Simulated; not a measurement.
**Zn3BAs: a trial structure relaxed**

Where does this trial cell of Zn3BAs go when cell and atoms are let free?

Computed with an electronic-structure code (DFT PBE, scalar-relativistic, plane waves, PAW, unless a step's input says otherwise).

## 1. The structure to begin with

It takes space group C222 (No. 21, orthorhombic). The conventional cell has a = 6.166 Å, b = 6.177 Å, c = 4.388 Å, α = 90.00°, β = 90.00°, γ = 90.00°. Zn (site symmetry 2) is surrounded by 2 B at 2.22 Å and 2 Zn at 2.83 Å and 2 As at 2.83 Å. Zn (site symmetry 222) has 2 B at 2.19 Å and 4 Zn at 2.83 Å and 4 As at 3.08 to 3.09 Å in its first shell of neighbours. B (site symmetry 222) has 6 Zn at 2.19 to 2.22 Å in its first shell of neighbours. As (site symmetry 222) is surrounded by 8 Zn at 2.83 to 3.09 Å.

Coordinates:

```
Zn B As
1.0
     3.08311   -3.08867    0.00000
     3.08311    3.08867    0.00000
     0.00000    0.00000    4.38756
Zn B As
3 1 1
Cartesian
  1.5416 -1.5443 1.8024
  1.5416 1.5443 2.5852
  3.0831 0.0000 0.0000
  3.0831 0.0000 2.1938
  0.0000 0.0000 0.0000
```

The cell is invented: Sc3SnB type (Pm-3m) distorted into a subgroup (C222, No. 21). Its size is a rough estimate.

## 2. Probe: one point on a coarse mesh

File input.yaml:

```yaml
crystal:
  lattice:
    - [3.08311264, -3.08867008, 0.0]
    - [3.08311264, 3.08867008, 0.0]
    - [0.0, 0.0, 4.38756187]
  atoms:
    - { symbol: Zn, position: [0.5, 0.0, 0.41079448] }
    - { symbol: Zn, position: [0.0, 0.5, 0.58920552] }
    - { symbol: Zn, position: [0.5, 0.5, 0.0] }
    - { symbol: B, position: [0.5, 0.5, 0.5] }
    - { symbol: As, position: [0.0, 0.0, 0.0] }
basis:
  ecutwfc: 420
kpoints:
  mp_grid: { grid: [4, 4, 4] }
hamiltonian:
  xc: pbe
scf:
  occupations: { method: gaussian, width: 0.1 }
  lower_state_search: "off"
output:
  forces: true
  stress: true
  eigenvalues: true
```

Run with:

```
> dft run input.yaml --threads 1 --pin off --max-ram 2560MiB --backend cpu --events-out ev --progress --plain --runs-dir out
```

What it wrote, cut to the lines that bear on the results:

```text
Warning: RAYON_NUM_THREADS=1 ignored (pool sized by the plan → 1); use --threads N
[...]
Pseudopotentials: kind: paw
Pseudopotential: Zn, paw, valence charge 12, recommended cutoff 420 eV (normal), Zn.paw
Pseudopotential: B, paw, valence charge 3, recommended cutoff 420 eV (normal), B.paw
Pseudopotential: As, paw, valence charge 15, recommended cutoff 420 eV (normal), As.paw
Functional definition: PBE
[...]
Crystal: 5 atoms, lattice volume = 83.563 Å³
Basis set: ecut = 420 eV, 1647 PW (Γ), exchange–correlation on 60×60×60 points (8 copies of the dense FFT grid, shifted against one another)
Bands: 33, of which v1, the nominal top of the filled ones, is band 27 counted from 1 (26 counted from 0)
Symmetry: 4 space group operations
[...]
SCF converged after 8 iterations
Free energy (F): -14967.014283 eV
[...]
E sigma→0 (E₀):  -14967.003700 eV
Entropy (-TS):   -0.021167 eV (-4.233 meV/atom)
Fermi energy:    8.771331 eV
[...]
--- Forces (eV/Å), atoms counted from 1 ---
  atom   1  Zn    -0.00000000    -0.00000000    -0.24833737
  atom   2  Zn     0.00000000     0.00000000     0.24833737
  atom   3  Zn     0.00000000     0.00000000     0.00000000
  atom   4  B      0.00000000     0.00000000     0.00000000
  atom   5  As     0.00000000     0.00000000     0.00000000
[...]
--- Stress (GPa, compression-positive) ---
       -6.224681       0.000000       0.000000
        0.000000      -6.053183       0.000000
        0.000000       0.000000      -2.903282
  P = ⅓ Tr σ = -5.0604 GPa (-50.604 kbar)
--- Band table (eV; the first three rows and the last of 21) ---
[...]
```

It took 8 s on 1 thread of Intel Xeon at 2.50GHz (Skylake/Cascade Lake), shared host; peak memory 0.36 GiB.

Read-out: pressure -5.1 GPa, largest force 0.25 eV/Å, gap on this mesh none (metal). A guess like this is first relaxed loosely on the coarse mesh.

## 3. Coarse relaxation

input.yaml: that of step 2 with these lines changed.

```diff
@@ -24 +24,6 @@
   eigenvalues: true
+relax:
+  adjacent_minimum: "off"
+  f_tol: 0.04
+  max_steps: 70
+  cell: { stress_tol: 0.4 }
```

Run with:

```
> dft run input.yaml --threads 1 --pin off --max-ram 2560MiB --backend cpu --events-out ev --progress --plain --runs-dir out
```

What it wrote:

```text
Warning: RAYON_NUM_THREADS=1 ignored (pool sized by the plan → 1); use --threads N
Engine: dft, x86_64-unknown-linux-gnu
Pseudopotentials: kind: paw
Pseudopotential: Zn, paw, valence charge 12, recommended cutoff 420 eV (normal), Zn.paw
Pseudopotential: B, paw, valence charge 3, recommended cutoff 420 eV (normal), B.paw
Pseudopotential: As, paw, valence charge 15, recommended cutoff 420 eV (normal), As.paw
Functional definition: PBE
  parameter kappa = 0.804
  parameter beta = 0.06672455060314922
  exchange = pbe_x(kappa = kappa, mu = beta*pi^2/3)
  correlation = pbe_c(beta = beta)
Crystal: 5 atoms, lattice volume = 83.563 Å³
Basis set: ecut = 420 eV, 1647 PW (Γ), exchange–correlation on 60×60×60 points (8 copies of the dense FFT grid, shifted against one another)
Bands: 33, of which v1, the nominal top of the filled ones, is band 27 counted from 1 (26 counted from 0)
Symmetry: 4 space group operations
Space group: C222 (ITA 21), of the structure as read, at distance tolerance 4.4e-5 Å
k-points: 21 of 64 (time reversal used)
Non-local potential: Zn, projectors of the file, l = 0: 2, l = 1: 2, l = 2: 3, l = 3: 1
Non-local potential: B, projectors of the file, l = 0: 2, l = 1: 2, l = 2: 1
Non-local potential: As, projectors of the file, l = 0: 2, l = 1: 2, l = 2: 3, l = 3: 1
PAW form: soft (Blöchl's): semilocal exchange-correlation on the pseudo side does not see the compensation charge
PAW one-centre angular grid: Zn, 590 points (default); XC on 64 Gauss nodes
PAW one-centre angular grid: B, 110 points (default); XC on 64 Gauss nodes
PAW one-centre angular grid: As, 590 points (default); XC on 64 Gauss nodes
Initial density: superposition of atomic densities (neutral atoms: chi_scale 0, normalization atom), corrected by the library's trained network
Initial wavefunctions: pseudopotential atomic-orbital guess
Functional: x = pbe(κ = 0.804, μ = 0.2195149727645171), c = pbe(β = 0.06672455060314922)
SCF iter   1: F=—  HF=-14967.015801 eV  |F-HF|=—  |Δ(HF+E_count)|=         —  Δρ=2.16e-3  dr2=4.70e-3  ethr=1.77e-3  ⟨swp⟩=5.8  Hψ=3029  notcnv=0
preconditioner: auto → Resta (q_TF=auto, 2.537 Å⁻¹)  ε∞=8.6  [insulator: Δε(μ)=0.104 eV  Ē_g=9.769 eV  σ=0.100 eV  W_gap=0.52  n_scr=26 (ndim 8)  ℏωp=26.9 eV  f_vac=0.000  D(μ)=4.08/eV (n_scr^D=32)  ε∞_Penn≈8.6]
SCF iter   2: F=—  HF=-14967.014637 eV  |F-HF|=—  |Δ(HF+E_count)|=   1.16e-3  Δρ=8.85e-4  dr2=9.92e-4  ethr=8.70e-6  ⟨swp⟩=2.1  Hψ=1213  notcnv=0  defer=1
SCF iter   3: F=—  HF=-14967.014413 eV  |F-HF|=—  |Δ(HF+E_count)|=   2.24e-4  Δρ=6.63e-4  dr2=4.16e-4  ethr=1.84e-6  ⟨swp⟩=2.0  Hψ=1056  notcnv=0  defer=1
SCF iter   4: F=—  HF=-14967.014310 eV  |F-HF|=—  |Δ(HF+E_count)|=   1.03e-4  Δρ=1.72e-4  dr2=1.87e-5  ethr=7.70e-7  ⟨swp⟩=2.0  Hψ=1098  notcnv=0  defer=1
SCF iter   5: F=—  HF=-14967.014284 eV  |F-HF|=—  |Δ(HF+E_count)|=   2.61e-5  Δρ=6.67e-5  dr2=4.20e-6  ethr=3.46e-8  ⟨swp⟩=2.0  Hψ=1238  notcnv=0  defer=1
SCF iter   6: F=—  HF=-14967.014283 eV  |F-HF|=—  |Δ(HF+E_count)|=   4.99e-7  Δρ=3.52e-5  dr2=7.23e-7  ethr=7.78e-9  ⟨swp⟩=2.0  Hψ=1240  notcnv=0  defer=1
SCF iter   7: F=—  HF=-14967.014283 eV  |F-HF|=—  |Δ(HF+E_count)|=   2.86e-7  Δρ=1.39e-5  dr2=1.11e-7  ethr=1.34e-9  ⟨swp⟩=2.0  Hψ=1230  notcnv=0  defer=1
SCF iter   8: F=-14967.014283 eV  HF=-14967.014283 eV  |F-HF|=8.97e-9  |Δ(HF+E_count)|=   3.06e-9  Δρ=6.94e-6  dr2=3.60e-8  ethr=1.85e-10  ⟨swp⟩=7.3  Hψ=2877  notcnv=0
SCF 1 converged in 8 iterations: F = -14967.014283 eV  dr2 = 3.60e-8
relax step   1: F+E_penalty+E_count = -14967.01428298 eV  Δ(F+E_penalty+E_count) = +0.000e0 eV  max|allowed force component| = 2.483e-1 eV/Å  Δτ_max = 0.0000 Å  P = -5.060 GPa  Ω = 83.563 Å³  (8 SCF iters, dr2 threshold 1.00e-7 eV, accepted)
Crystal: 5 atoms, lattice volume = 78.726 Å³
Basis set: ecut = 420 eV, 1543 PW (Γ), exchange–correlation on 60×60×60 points (8 copies of the dense FFT grid, shifted against one another)
Initial density: handed on by an earlier stage of this run
Initial wavefunctions: those handed on with the density
iter 1 solved again at ethr=1.00e-4 eV; its pass at ethr=3.10e-3 eV (dr2=5.41e-2 eV) is discarded
SCF iter   1: F=—  HF=-14967.186810 eV  |F-HF|=—  |Δ(HF+E_count)|=         —  Δρ=7.18e-3  dr2=5.53e-2  ethr=1.00e-4  ⟨swp⟩=1.4  Hψ=3438  notcnv=0
preconditioner: auto → Resta (q_TF=auto, 2.562 Å⁻¹)  ε∞=8.8  [insulator: Δε(μ)=0.189 eV  Ē_g=9.962 eV  σ=0.100 eV  W_gap=0.56  n_scr=26 (ndim 8)  ℏωp=27.8 eV  f_vac=0.000  D(μ)=4.17/eV (n_scr^D=32)  ε∞_Penn≈8.8]
SCF iter   2: F=—  HF=-14967.175259 eV  |F-HF|=—  |Δ(HF+E_count)|=   1.16e-2  Δρ=2.28e-3  dr2=5.41e-3  ethr=1.00e-4  ⟨swp⟩=2.0  Hψ=1217  notcnv=0
preconditioner: auto → Kerker (q_TF=auto, 2.562 Å⁻¹)  [metal: Δε(μ)=0.168 eV  Ē_g=10.027 eV  σ=0.100 eV  W_gap=0.50  n_scr=26 (ndim 8)  ℏωp=27.8 eV  f_vac=0.000  D(μ)=4.04/eV (n_scr^D=32)]
SCF iter   3: F=—  HF=-14967.173860 eV  |F-HF|=—  |Δ(HF+E_count)|=   1.40e-3  Δρ=1.97e-3  dr2=2.24e-3  ethr=1.00e-5  ⟨swp⟩=2.0  Hψ=1152  notcnv=0
SCF iter   4: F=—  HF=-14967.173275 eV  |F-HF|=—  |Δ(HF+E_count)|=   5.84e-4  Δρ=6.05e-4  dr2=2.43e-4  ethr=4.15e-6  ⟨swp⟩=2.0  Hψ=1123  notcnv=0
SCF iter   5: F=—  HF=-14967.173284 eV  |F-HF|=—  |Δ(HF+E_count)|=   8.51e-6  Δρ=1.89e-4  dr2=2.63e-5  ethr=4.51e-7  ⟨swp⟩=2.4  Hψ=1282  notcnv=0
SCF iter   6: F=—  HF=-14967.173284 eV  |F-HF|=—  |Δ(HF+E_count)|=   8.71e-8  Δρ=8.71e-5  dr2=7.53e-6  ethr=4.87e-8  ⟨swp⟩=2.0  Hψ=1237  notcnv=0
SCF iter   7: F=—  HF=-14967.173282 eV  |F-HF|=—  |Δ(HF+E_count)|=   1.12e-6  Δρ=4.61e-5  dr2=1.24e-6  ethr=1.39e-8  ⟨swp⟩=2.0  Hψ=1241  notcnv=0
SCF iter   8: F=—  HF=-14967.173283 eV  |F-HF|=—  |Δ(HF+E_count)|=   1.84e-7  Δρ=3.38e-5  dr2=5.52e-7  ethr=9.26e-10  ⟨swp⟩=7.9  Hψ=3430  notcnv=0
SCF iter   9: F=-14967.173283 eV  HF=-14967.173283 eV  |F-HF|=5.31e-8  |Δ(HF+E_count)|=   1.12e-7  Δρ=1.11e-5  dr2=8.12e-8  ethr=9.26e-10  ⟨swp⟩=5.0  Hψ=2737  notcnv=0
SCF 2 converged in 9 iterations: F = -14967.173283 eV  dr2 = 8.12e-8
relax step   2: F+E_penalty+E_count = -14967.17328250 eV  Δ(F+E_penalty+E_count) = -1.590e-1 eV  max|allowed force component| = 2.042e-1 eV/Å  Δτ_max = 0.0574 Å  P = -1.230 GPa  Ω = 78.726 Å³  energy of the carried Pulay correction = +2.908e-3 eV  (9 SCF iters, dr2 threshold 5.00e-7 eV, accepted)
Crystal: 5 atoms, lattice volume = 74.118 Å³
Basis set: ecut = 420 eV, 1447 PW (Γ), exchange–correlation on 60×60×60 points (8 copies of the dense FFT grid, shifted against one another)
iter 1 solved again at ethr=1.27e-4 eV; its pass at ethr=3.10e-3 eV (dr2=6.86e-2 eV) is discarded
SCF iter   1: F=—  HF=-14967.245098 eV  |F-HF|=—  |Δ(HF+E_count)|=         —  Δρ=1.14e-2  dr2=6.83e-2  ethr=1.27e-4  ⟨swp⟩=2.1  Hψ=4739  notcnv=0
preconditioner: auto → Resta (q_TF=auto, 2.588 Å⁻¹)  ε∞=8.5  [insulator: Δε(μ)=0.250 eV  Ē_g=10.422 eV  σ=0.100 eV  W_gap=0.75  n_scr=22 (ndim 8)  ℏωp=28.6 eV  f_vac=0.000  D(μ)=1.19/eV (n_scr^D=6)  ε∞_Penn≈8.5]
SCF iter   2: F=—  HF=-14967.235231 eV  |F-HF|=—  |Δ(HF+E_count)|=   9.87e-3  Δρ=4.58e-3  dr2=1.28e-2  ethr=1.27e-4  ⟨swp⟩=2.1  Hψ=1239  notcnv=0
SCF iter   3: F=—  HF=-14967.233533 eV  |F-HF|=—  |Δ(HF+E_count)|=   1.70e-3  Δρ=3.61e-3  dr2=5.93e-3  ethr=2.38e-5  ⟨swp⟩=2.0  Hψ=1169  notcnv=0  defer=1
SCF iter   4: F=—  HF=-14967.232229 eV  |F-HF|=—  |Δ(HF+E_count)|=   1.30e-3  Δρ=7.17e-4  dr2=3.46e-4  ethr=1.10e-5  ⟨swp⟩=2.0  Hψ=1142  notcnv=0  defer=1
SCF iter   5: F=—  HF=-14967.232377 eV  |F-HF|=—  |Δ(HF+E_count)|=   1.48e-4  Δρ=3.58e-4  dr2=6.97e-5  ethr=6.40e-7  ⟨swp⟩=2.0  Hψ=1177  notcnv=0  defer=1
SCF iter   6: F=—  HF=-14967.232378 eV  |F-HF|=—  |Δ(HF+E_count)|=   1.56e-6  Δρ=2.24e-4  dr2=2.50e-5  ethr=1.29e-7  ⟨swp⟩=3.0  Hψ=1529  notcnv=0  defer=1
SCF iter   7: F=—  HF=-14967.232369 eV  |F-HF|=—  |Δ(HF+E_count)|=   9.30e-6  Δρ=4.70e-5  dr2=1.59e-6  ethr=4.62e-8  ⟨swp⟩=2.0  Hψ=1098  notcnv=0  defer=1
SCF iter   8: F=-14967.232370 eV  HF=-14967.232370 eV  |F-HF|=1.67e-7  |Δ(HF+E_count)|=   8.41e-7  Δρ=2.93e-5  dr2=4.61e-7  ethr=9.26e-10  ⟨swp⟩=10.2  Hψ=4214  notcnv=0
SCF 3 converged in 8 iterations: F = -14967.232370 eV  dr2 = 4.61e-7
relax step   3: F+E_penalty+E_count = -14967.23236991 eV  Δ(F+E_penalty+E_count) = -5.909e-2 eV  max|allowed force component| = 1.876e-1 eV/Å  Δτ_max = 0.1421 Å  P = +4.942 GPa  Ω = 74.118 Å³  energy of the carried Pulay correction = +5.845e-3 eV  (8 SCF iters, dr2 threshold 5.00e-7 eV, accepted)
[... 13 lines left out ...]
relax step   4: F+E_penalty+E_count = -14967.28213562 eV  Δ(F+E_penalty+E_count) = -4.977e-2 eV  max|allowed force component| = 3.851e-2 eV/Å  Δτ_max = 0.0463 Å  P = +0.809 GPa  Ω = 77.086 Å³  energy of the carried Pulay correction = +3.934e-3 eV  (8 SCF iters, dr2 threshold 5.00e-7 eV, accepted)
[... 12 lines left out ...]
relax step   5: F+E_penalty+E_count = -14967.30468959 eV  Δ(F+E_penalty+E_count) = -2.255e-2 eV  max|allowed force component| = 4.060e-2 eV/Å  Δτ_max = 0.0357 Å  P = +0.160 GPa  Ω = 78.095 Å³  energy of the carried Pulay correction = +3.301e-3 eV  (7 SCF iters, dr2 threshold 5.00e-7 eV, accepted)
[... 11 lines left out ...]
relax step   6: F+E_penalty+E_count = -14967.31060404 eV  Δ(F+E_penalty+E_count) = -5.914e-3 eV  max|allowed force component| = 1.766e-2 eV/Å  Δτ_max = 0.0081 Å  P = +0.047 GPa  Ω = 78.387 Å³  energy of the carried Pulay correction = +3.119e-3 eV  (6 SCF iters, dr2 threshold 5.00e-7 eV, accepted)
[... 11 lines left out ...]
relax step   7: F+E_penalty+E_count = -14967.31415099 eV  Δ(F+E_penalty+E_count) = -3.547e-3 eV  max|allowed force component| = 1.049e-2 eV/Å  Δτ_max = 0.0102 Å  P = +0.005 GPa  Ω = 78.772 Å³  energy of the carried Pulay correction = +2.880e-3 eV  (6 SCF iters, dr2 threshold 5.00e-7 eV, accepted)
Basis set: ecut = 420 eV, 1549 PW (Γ), exchange–correlation on 54×54×72 points (8 copies of the dense FFT grid, shifted against one another)
Initial wavefunctions: pseudopotential atomic-orbital guess (no wavefunctions were taken with the density)
iter 1 solved again at ethr=7.02e-8 eV; its pass at ethr=3.10e-3 eV (dr2=3.79e-5 eV) is discarded
SCF iter   1: F=—  HF=-14967.310693 eV  |F-HF|=—  |Δ(HF+E_count)|=         —  Δρ=9.12e-4  dr2=1.94e-5  ethr=7.02e-8  ⟨swp⟩=2.6  Hψ=4566  notcnv=0
preconditioner: auto → Kerker (q_TF=auto, 2.562 Å⁻¹)  [metal: Δε(μ)=0.056 eV  Ē_g=10.200 eV  σ=0.100 eV  W_gap=0.30  n_scr=22 (ndim 8)  ℏωp=27.8 eV  f_vac=0.000  D(μ)=1.03/eV (n_scr^D=2)]
SCF iter   2: F=—  HF=-14967.313717 eV  |F-HF|=—  |Δ(HF+E_count)|=   3.02e-3  Δρ=5.35e-4  dr2=3.39e-5  ethr=3.60e-8  ⟨swp⟩=2.0  Hψ=1262  notcnv=0
SCF iter   3: F=—  HF=-14967.314552 eV  |F-HF|=—  |Δ(HF+E_count)|=   8.35e-4  Δρ=2.14e-4  dr2=2.09e-6  ethr=3.60e-8  ⟨swp⟩=2.0  Hψ=1121  notcnv=0
SCF iter   4: F=—  HF=-14967.314763 eV  |F-HF|=—  |Δ(HF+E_count)|=   2.11e-4  Δρ=2.21e-5  dr2=1.98e-7  ethr=3.86e-9  ⟨swp⟩=2.0  Hψ=1156  notcnv=0
SCF iter   5: F=—  HF=-14967.314764 eV  |F-HF|=—  |Δ(HF+E_count)|=   1.36e-6  Δρ=1.15e-5  dr2=7.18e-8  ethr=3.67e-10  ⟨swp⟩=2.0  Hψ=1259  notcnv=0
SCF iter   6: F=—  HF=-14967.314764 eV  |F-HF|=—  |Δ(HF+E_count)|=   2.86e-7  Δρ=9.80e-6  dr2=2.41e-8  ethr=1.33e-10  ⟨swp⟩=2.0  Hψ=1132  notcnv=0
SCF iter   7: F=—  HF=-14967.314764 eV  |F-HF|=—  |Δ(HF+E_count)|=   1.65e-7  Δρ=6.21e-6  dr2=8.09e-9  ethr=4.47e-11  ⟨swp⟩=2.1  Hψ=1230  notcnv=0
SCF iter   8: F=-14967.314764 eV  HF=-14967.314764 eV  |F-HF|=5.58e-10  |Δ(HF+E_count)|=   1.60e-7  Δρ=1.21e-6  dr2=1.51e-9  ethr=5.93e-12  ⟨swp⟩=4.3  Hψ=2497  notcnv=0
SCF 8 converged in 8 iterations: F = -14967.314764 eV  dr2 = 1.51e-9
relax step   8: F+E_penalty+E_count = -14967.31476398 eV  Δ(F+E_penalty+E_count) = -6.130e-4 eV  max|allowed force component| = 1.142e-2 eV/Å  Δτ_max = 0.0000 Å  P = +0.054 GPa  Ω = 78.772 Å³  stress off target by 2.36e-1 GPa  SCF on the basis re-selected at this cell (its energy is not comparable with the rows above)  (8 SCF iters)
basis re-selected at this cell: Δ(F+E_penalty+E_count) = -6.130e-4 eV, ΔP = +0.049 GPa vs the last step (what re-selecting the basis moved, of the pressure what is left beyond the Pulay correction that the steps carried, after the strain that the cell walked since its last selection, with what the two solves' SCF thresholds leave and, on support functions, any second-order correction that the steps lacked; it is no measure of the basis error at this ecutwfc). The dense FFT grid was sized anew with the basis: this SCF ran on 27×27×36 points, the steps before it on 30×30×30, so part of this shift can come from that change (see relax.cell in the input reference). This SCF's stress stands 2.36e-1 GPa from its target on what of the cell is left free (relax.cell.stress_tol is 4.00e-1 GPa) and its largest allowed force component is 1.14e-2 eV/Å (relax.f_tol is 4.00e-2 eV/Å): within both
SCF converged after 8 iterations
Free energy (F): -14967.314764 eV
Harris-Foulkes:  -14967.314764 eV  (|F-HF|=5.58e-10)
Internal energy: -14967.309610 eV  (E = F + TS)
E sigma→0 (E₀):  -14967.312187 eV
Entropy (-TS):   -0.005154 eV (-1.031 meV/atom)
Fermi energy:    9.371240 eV
--- Per-component energies (eV) ---
  E_band       = -120.448880
  E_kinetic    = 539.524211
  E_local      = -6659.100622  (includes V_loc(G=0)·N_el)
  E_nonlocal   = 1172.977341
  E_hartree    = 3021.393779
  E_xc         = -522.841736
  E_vxc        = -273.066178  (∫ρ·V_xc dr)
  E_paw        = -7386.857212  (= ΣΔE_a)
  E_vpaw       = -943.571538  (= ΣTr[D̂ρ^β])
  E_aug_tail   = -0.001060  (compensation charges beyond the density's cutoff)
  E_ewald      = -5132.404312
  E_smearing   = -0.005154  (= −TS)
  E_closure    = -0.000000  (closes the sum)
  Σ components = -14967.314764   (vs F -14967.314764, Δ=0.00e0)
--- Forces (eV/Å), atoms counted from 1 ---
  atom   1  Zn     0.00000000    -0.00000000    -0.01142286
  atom   2  Zn    -0.00000000    -0.00000000     0.01142286
  atom   3  Zn     0.00000000    -0.00000000    -0.00000000
  atom   4  B      0.00000000     0.00000000    -0.00000000
  atom   5  As     0.00000000     0.00000000    -0.00000000
  max |Σ_I F_I| component: 3.58e-17 eV/Å
--- Stress (GPa, compression-positive) ---
        0.236003      -0.000000      -0.000000
       -0.000000      -0.154095       0.000000
       -0.000000       0.000000       0.080575
  P = ⅓ Tr σ = 0.0542 GPa (0.542 kbar)
--- Band table (eV; the first three rows and the last of 21) ---
  k-point 0: bands = ["-25.9924", "-25.9915", "-25.9595", "-25.9575", "-25.9464", "-2.6396", "0.3009", "2.0050", "2.0054", "2.0388", "2.1769", "2.2388", "2.3828", "2.4099", "2.4159", "2.5302", "2.6090", "2.6539", "2.7495", "2.7499", "2.7562", "4.0449", "5.0887", "6.7160", "6.7648", "8.7640", "10.3679", "10.4043", "10.6971", "11.5262", "13.3381", "16.0826", "16.1500"]
  k-point 1: bands = ["-25.9924", "-25.9915", "-25.9595", "-25.9575", "-25.9463", "-2.4259", "0.1866", "1.9732", "2.0443", "2.0466", "2.0871", "2.2110", "2.3956", "2.4101", "2.4144", "2.4687", "2.5327", "2.6427", "2.6474", "2.6706", "2.7768", "3.0783", "6.1445", "7.1615", "7.2133", "9.0160", "9.7159", "9.7399", "10.7116", "11.9949", "14.1892", "14.7597", "16.0597"]
  k-point 2: bands = ["-25.9924", "-25.9915", "-25.9595", "-25.9575", "-25.9463", "-2.1449", "-0.0646", "1.7381", "2.0968", "2.1001", "2.1130", "2.2660", "2.2730", "2.3932", "2.4296", "2.4315", "2.5083", "2.5097", "2.5118", "2.6831", "2.7974", "2.8130", "6.6193", "8.0649", "8.1535", "8.6075", "8.6155", "8.7164", "12.1896", "12.4689", "14.0891", "14.2701", "16.9062"]
  k-point 20: bands = ["-25.9922", "-25.9906", "-25.9598", "-25.9578", "-25.9456", "-1.0877", "1.7072", "1.7579", "1.7667", "1.9297", "2.3594", "2.3976", "2.3982", "2.3992", "2.4517", "2.4894", "2.5008", "2.5876", "2.6833", "2.6839", "3.0438", "3.4020", "4.6134", "4.6190", "5.7036", "6.3532", "6.6947", "6.7666", "14.2800", "15.7357", "16.2825", "16.3252", "17.5779"]
--- Relaxed structure (7 steps of the walk, 7 accepted, 1 SCFs on fresh bases) ---
  F+E_penalty+E_count = -14967.31476398 eV   max|allowed force component| = 1.142e-2 eV/Å   (the final SCF, on the basis selected at the relaxed cell)
  cell:  # Å, volume = 78.7722 Å³
    - [2.834777552291359, -2.8647532932573276, 0.0]
    - [2.834777552291359, 2.8647532932573276, 0.0]
    - [0.0, 0.0, 4.849946619400186]
  atoms:
    - { symbol: Zn, position: [0.49999999999999994, 5.551115123125783e-17, 0.36725863307370915] }
    - { symbol: Zn, position: [5.551115123125783e-17, 0.49999999999999994, 0.6327413669262906] }
    - { symbol: Zn, position: [0.5, 0.5, 0.0] }
    - { symbol: B, position: [0.5, 0.5, 0.49999999999999994] }
    - { symbol: As, position: [3.7502717749356876e-35, 6.244458456586369e-35, 0.0] }
```

Run time: 1.8 min. Hardware: 1 thread of Intel Xeon at 2.50GHz (Skylake/Cascade Lake), shared host; peak memory 0.39 GiB.

Step by step:

| step | E - E(step 1) (eV/cell) | largest force component (eV/Å) | pressure (GPa) | volume (Å³) |
| --- | --- | --- | --- | --- |
| 1 | 0.0000 | 0.2483 | -5.06 | 83.56 |
| 2 | -0.1590 | 0.2042 | -1.23 | 78.73 |
| 3 | -0.2181 | 0.1876 | 4.94 | 74.12 |
| 4 | -0.2679 | 0.0385 | 0.81 | 77.09 |
| 5 | -0.2904 | 0.0406 | 0.16 | 78.09 |
| 6 | -0.2963 | 0.0177 | 0.05 | 78.39 |
| 7 | -0.2999 | 0.0105 | 0.01 | 78.77 |
| 8 | -0.3005 | 0.0114 | 0.05 | 78.77 |

Step 1 is the start. Step 8 repeats the geometry before it on a plane-wave basis chosen anew for that cell, so its energy need not be comparable with the rows above.

Lengths and angles in the start's conventional setting:

|  | before | after | change |
| --- | --- | --- | --- |
| a (Å) | 6.166 | 5.670 | -8.1 % |
| b (Å) | 6.177 | 5.730 | -7.2 % |
| c (Å) | 4.388 | 4.850 | +10.5 % |
| volume (Å³/atom) | 16.71 | 15.75 | -5.7 % |
| shortest distance (Å) | 2.194 | 2.115 | -3.6 % |
| space group (0.01 Å) | C222 | C222 | same |

Forces and stress were held to the start's 4 operations: a distortion of lower symmetry was not tested.

(Continued in part 2 of 3.)
